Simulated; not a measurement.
**WN₃ (quartet): from a generated start to a stationary point**

Where does this start of WN₃ (quartet) end when it is relaxed?

Method: UKS PBE0/def2-TZVP; program: unnamed code, Gaussian basis.

## (1) Starting geometry

4 atoms, charge 0, spin multiplicity 4.

Atoms are counted from 1 here; the program's logs count them from 0.

Bond lengths: W1–N2 1.850 Å, W1–N3 1.850 Å, W1–N4 1.850 Å. Angles: N2–W1–N3 112.6°, N2–W1–N4 112.6°, N3–W1–N4 112.6°.

Geometry (Å):

```csv
atom,x (Å),y (Å),z (Å)
W1,0.0001,-0.0001,-0.0953
N2,1.7774,0.0120,0.4195
N3,-0.8997,1.5343,0.4144
N4,-0.8795,-1.5452,0.4171
```

The start was built by rule and, where that kept it together, relaxed with GFN2-xTB. Sticks and bond lists go by distance. No spin-orbit coupling is included. Elements past krypton take def2 core potentials.

## (2) Relaxation

Contents of in.yaml:

```yaml
crystal:
  periodic: [false, false, false]
  atoms:
    - {symbol: W, position_ang: [0.000134, -0.000082, -0.095319]}
    - {symbol: N, position_ang: [1.777405, 0.012007, 0.419508]}
    - {symbol: N, position_ang: [-0.899663, 1.534323, 0.414440]}
    - {symbol: N, position_ang: [-0.879495, -1.545247, 0.417132]}
basis:
  gaussian: {orbitals: def2-TZVP}
magnetization: {spin_polarized: true, initial_magnetization: 3}
hamiltonian: {xc: pbe0}
relax: {f_tol: 0.004, max_steps: 80}
```

Started as:

```
$ dft run in.yaml --threads 1 --pin off --events-out ev --progress --plain --max-ram 2176MiB
```

What it wrote:

```text
Functional definition: PBE0
  name "PBE0"
  cite "Adamo & Barone, J. Chem. Phys. 110, 6158 (1999) doi:10.1063/1.478522"
  cite "Perdew, Burke & Ernzerhof, Phys. Rev. Lett. 77, 3865 (1996) doi:10.1103/PhysRevLett.77.3865"
  parent pbe
  parameter a = 0.25
  parameter kappa = 0.804
  parameter beta = 0.06672455060314922
  exchange = (1 - a)*pbe_x(kappa = kappa, mu = beta*pi^2/3) + a*exact_x
  correlation = pbe_c(beta = beta)
865 factors; their error is unknown
mean field evaluation 1: about -6272.8933 eV, gradient 5.5e1 eV
mean field evaluation 2: about -6125.8639 eV, gradient 1.8e2 eV
mean field evaluation 4: about -6285.8415 eV, gradient 5.9e0 eV
mean field evaluation 8: about -6286.0915 eV, gradient 4.4e-1 eV
mean field evaluation 16: about -6286.1328 eV, gradient 1.4e-3 eV
mean field evaluation 32: about -6285.1767 eV, gradient 5.0e0 eV
mean field -6286.13284513 eV, -231.0111211647 hartree, gradient 5.9e-5 eV, S^2 4.247028; 4 other end points of the search recorded, 0 dependent functions left out
the calculation of the forces begins
reference -6286.13286821 eV, -231.0111220128 hartree; 19, 16 occupied and 114, 117 virtual orbitals, 865 factors
relax step   1: F+E_penalty+E_count = -6286.13284513 eV  Δ(F+E_penalty+E_count) = +0.000e0 eV  max|allowed force component| = 1.984e0 eV/Å  Δτ_max = 0.0000 Å  (76 SCF iters, accepted)
these checks for a lower state are left out or cut short: starts, cluster_reference, orbital_swaps, neighbouring_geometries, increment
865 factors; their error is unknown
mean field -6286.63567650 eV, -231.0295998765 hartree, gradient 1.8e-5 eV, S^2 4.102155; 0 other end points of the search recorded, 0 dependent functions left out
the calculation of the forces begins
reference -6286.63569835 eV, -231.0296006797 hartree; 19, 16 occupied and 114, 117 virtual orbitals, 865 factors
relax step   2: F+E_penalty+E_count = -6286.63567650 eV  Δ(F+E_penalty+E_count) = -5.028e-1 eV  max|allowed force component| = 1.330e0 eV/Å  Δτ_max = 0.1922 Å  (54 SCF iters, accepted)
these checks for a lower state are left out or cut short: starts, cluster_reference, orbital_swaps, neighbouring_geometries, increment
865 factors; their error is unknown
mean field -6286.69209433 eV, -231.0316731936 hartree, gradient 1.9e-5 eV, S^2 4.026188; 0 other end points of the search recorded, 0 dependent functions left out
the calculation of the forces begins
reference -6286.69211636 eV, -231.0316740032 hartree; 19, 16 occupied and 114, 117 virtual orbitals, 865 factors
relax step   3: F+E_penalty+E_count = -6286.69209433 eV  Δ(F+E_penalty+E_count) = -5.642e-2 eV  max|allowed force component| = 8.995e-1 eV/Å  Δτ_max = 0.0279 Å  (50 SCF iters, accepted)
these checks for a lower state are left out or cut short: starts, cluster_reference, orbital_swaps, neighbouring_geometries, increment
865 factors; their error is unknown
mean field -6286.76137168 eV, -231.0342190892 hartree, gradient 2.4e-5 eV, S^2 4.022097; 0 other end points of the search recorded, 0 dependent functions left out
the calculation of the forces begins
reference -6286.76139336 eV, -231.0342198860 hartree; 19, 16 occupied and 114, 117 virtual orbitals, 865 factors
relax step   4: F+E_penalty+E_count = -6286.76137168 eV  Δ(F+E_penalty+E_count) = -6.928e-2 eV  max|allowed force component| = 3.052e-1 eV/Å  Δτ_max = 0.0975 Å  (54 SCF iters, accepted)
these checks for a lower state are left out or cut short: starts, cluster_reference, orbital_swaps, neighbouring_geometries, increment
865 factors; their error is unknown
mean field evaluation 64: about -6286.7390 eV, gradient 5.6e0 eV
mean field -6286.76272466 eV, -231.0342688105 hartree, gradient 1.8e-5 eV, S^2 4.015267; 0 other end points of the search recorded, 0 dependent functions left out
the calculation of the forces begins
reference -6286.76274636 eV, -231.0342696078 hartree; 19, 16 occupied and 114, 117 virtual orbitals, 865 factors
relax step   5: F+E_penalty+E_count = -6286.76272466 eV  Δ(F+E_penalty+E_count) = -1.353e-3 eV  max|allowed force component| = 6.699e-3 eV/Å  Δτ_max = 0.0059 Å  (46 SCF iters, accepted)
these checks for a lower state are left out or cut short: starts, cluster_reference, orbital_swaps, neighbouring_geometries, increment
865 factors; their error is unknown
mean field -6286.76272800 eV, -231.0342689331 hartree, gradient 2.4e-5 eV, S^2 4.014933; 0 other end points of the search recorded, 0 dependent functions left out
the calculation of the forces begins
reference -6286.76274969 eV, -231.0342697304 hartree; 19, 16 occupied and 114, 117 virtual orbitals, 865 factors
relax step   6: F+E_penalty+E_count = -6286.76272800 eV  Δ(F+E_penalty+E_count) = -3.335e-6 eV  max|allowed force component| = 4.712e-4 eV/Å  Δτ_max = 0.0005 Å  (48 SCF iters, accepted)
865 factors; their error is unknown
mean field evaluation 96: about -6286.7627 eV, gradient 2.1e-3 eV
mean field -6286.76272800 eV, -231.0342689331 hartree, gradient 3.4e-5 eV, S^2 4.014933; 1 other end points of the search recorded, 0 dependent functions left out
the calculation of the forces begins
reference -6286.76274969 eV, -231.0342697304 hartree; 19, 16 occupied and 114, 117 virtual orbitals, 865 factors
Total energy: -6286.76274969 eV, -231.0342697304 hartree
Atom 0 at     0.000496    -0.000304    -0.351596 Å, force     0.000071     0.000000    -0.000126 eV/Å
Atom 1 at     1.571792     0.010735     0.504645 Å, force     0.000469     0.000003     0.000017 eV/Å
Atom 2 at    -0.795872     1.357102     0.500165 Å, force    -0.000273     0.000468     0.000054 eV/Å
Atom 3 at    -0.778035    -1.366532     0.502546 Å, force    -0.000267    -0.000471     0.000055 eV/Å
Dipole moment:     0.001557    -0.000959    -1.109046 e Å
```

It took 61 s on 1 thread of Arm Neoverse V1, shared host; peak memory 0.28 GiB.

The steps of the relaxation:

```csv
step,energy from step 1 (eV),largest force component (eV/Å)
1,0.0000,1.9840
2,-0.5028,1.3299
3,-0.5592,0.8995
4,-0.6285,0.3052
5,-0.6299,0.0067
6,-0.6299,0.0005
```

Distances of close pairs at the start and the end, largest changes first:

```csv
bond,before (Å),after (Å),change (Å)
W1–N2,1.850,1.789,-0.061
W1–N4,1.850,1.789,-0.061
W1–N3,1.850,1.789,-0.061
```

Mulliken charges at the end point, from the report:

```
atom  value (e)
  W1       0.87
  N2      -0.29
  N3      -0.29
  N4      -0.29
```

At the end: Bond lengths: W1–N2 1.789 Å, W1–N3 1.789 Å, W1–N4 1.789 Å. Angles: N2–W1–N3 99.1°, N2–W1–N4 99.1°, N3–W1–N4 99.1°.

## (3) Summary of results

```
                  quantity          value
                     steps              6
             energy gained       0.630 eV
shift from the start (rms)        0.231 Å
              total energy  -6286.7627 eV
             dipole moment         5.33 D
                      ⟨S²⟩          4.015
```

What this shows: The bonds of the start are those of the end. W1–N2 went from 1.850 to 1.789 Å. The determinant is spin-contaminated (excess 0.26). No vibrations were run, so this is a stationary point, not a proven minimum, and this spin need not be the ground state's.
